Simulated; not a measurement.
## BIr under changes of volume

One of the cells (10.832 Å³/atom); the others are scaled copies at fixed shape and fractional positions:

```
Ir B
1.0
     3.04211    0.00000    0.00000
    -1.52105    2.63454    0.00000
     0.00000    0.00000    2.70297
Ir B
1 1
Direct
  0.66667 0.33333 0.00000
  0.00000 0.00000 0.50000
```

The cell comes from a database or a generator and needn't be the stable form of this composition.

* Program: an electronic-structure code
* Functional: LDA
* Potentials or basis: all-electron LAPW, scalar-relativistic
* Basis error allowed: 0.001 eV/atom
* k mesh: 10 × 10 × 10
* Occupations: fermi-dirac, width 0.05 eV
* Spin: no spin polarisation

| volume (Å³/atom) | energy over the lowest point (meV/atom) | pressure (GPa) |
| --- | --- | --- |
| 10.182 | ? | ? |
| 10.398 | 0.00 | 2.7 |
| 10.615 | 1.38 | -4.4 |
| 10.832 | 11.84 | -10.8 |
| 11.048 | 30.39 | -16.4 |
| 11.265 | 56.18 | -21.5 |
| 11.481 | 88.42 | -26.0 |

Question: What does the run at 10.182 Å³/atom give?

Answer: Energy over the lowest point 8.78 meV/atom; pressure 10.6 GPa.

Worked out: A Birch-Murnaghan fit of order 3 (a polynomial in V^(-2/3)) to the other rows has its minimum at 10.47 Å³/atom with B0 = V·E''(V) = 348 GPa and B' = 4.4 at fixed shape and positions, which overstates the stiffness. It gives 8.71 meV/atom at 10.182 Å³/atom, against the run's 8.78, and -dE/dV = 10.5 GPa, against 10.6.

Energies are extrapolated to zero smearing.

Timing: 7 timed runs behind this (LDA single point; inputs of 2 atoms) took 26 to 27 s of wall time each (median 27 s), on one thread of Arm Neoverse V1. Launch command: `dft run input.yaml --threads 1 --pin off --max-ram 3072MiB --backend cpu --events-out ev --progress --plain --runs-dir out`. The hosts were shared, and the program was a development build.
